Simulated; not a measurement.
# AlRh3: the cost of one run

Computed with an electronic-structure code (DFT PBE, scalar-relativistic, plane waves, PAW, unless a step's input says otherwise).

### 1 The starting structure

The structure is hexagonal, space group P6_3/mmc (No. 194). Conventional cell: a = 5.408 Å, b = 5.408 Å, c = 4.330 Å, α = 90.00°, β = 90.00°, γ = 120.00°. Al (site symmetry -6m2) has 12 Rh at 2.66 to 2.70 Å as nearest neighbours. Rh (site symmetry mm2) has 4 Al at 2.66 to 2.70 Å and 8 Rh at 2.67 to 2.72 Å as nearest neighbours.

As a file:

```xyz
8
Lattice="5.4079 0.0000 0.0000 -2.7040 4.6834 0.0000 0.0000 0.0000 4.3300" Properties=species:S:1:pos:R:3 pbc="T T T"
Al    2.7040    1.5611    1.0825
Al    0.0000    3.1223    3.2475
Rh    1.3590    0.7846    3.2475
Rh    4.0489    0.7846    3.2475
Rh    2.7040    3.1141    3.2475
Rh    1.3449    3.8988    1.0825
Rh   -1.3449    3.8988    1.0825
Rh    0.0000    1.5693    1.0825
```

The start is a polymorph listed in a database, not an invented cell.

### 2 Probe: one point on a coarse mesh

Contents of input.yaml:

```yaml
crystal:
  lattice:
    - [5.40793897, 0.0, 0.0]
    - [-2.70396949, 4.68341253, 0.0]
    - [0.0, 0.0, 4.33001852]
  atoms:
    - { symbol: Al, position: [0.66666667, 0.33333333, 0.25] }
    - { symbol: Al, position: [0.33333333, 0.66666667, 0.75] }
    - { symbol: Rh, position: [0.33507374, 0.16753687, 0.75] }
    - { symbol: Rh, position: [0.83246313, 0.16753687, 0.75] }
    - { symbol: Rh, position: [0.83246313, 0.66492626, 0.75] }
    - { symbol: Rh, position: [0.66492626, 0.83246313, 0.25] }
    - { symbol: Rh, position: [0.16753687, 0.83246313, 0.25] }
    - { symbol: Rh, position: [0.16753687, 0.33507374, 0.25] }
basis:
  ecutwfc: 420
kpoints:
  mp_grid: { grid: [6, 6, 4] }
hamiltonian:
  xc: pbe
scf:
  occupations: { method: gaussian, width: 0.1 }
  lower_state_search: "off"
output:
  forces: true
  stress: true
  eigenvalues: true
```

Command:

```bash
> dft run input.yaml --threads 1 --pin off --max-ram 2560MiB --backend cpu --events-out ev --progress --plain --runs-dir out
```

**Question.** How long does this run take on 1 thread of Arm Neoverse V2, shared host, and how much memory does it need?

About 7.4 s, with a peak of 0.41 GiB.
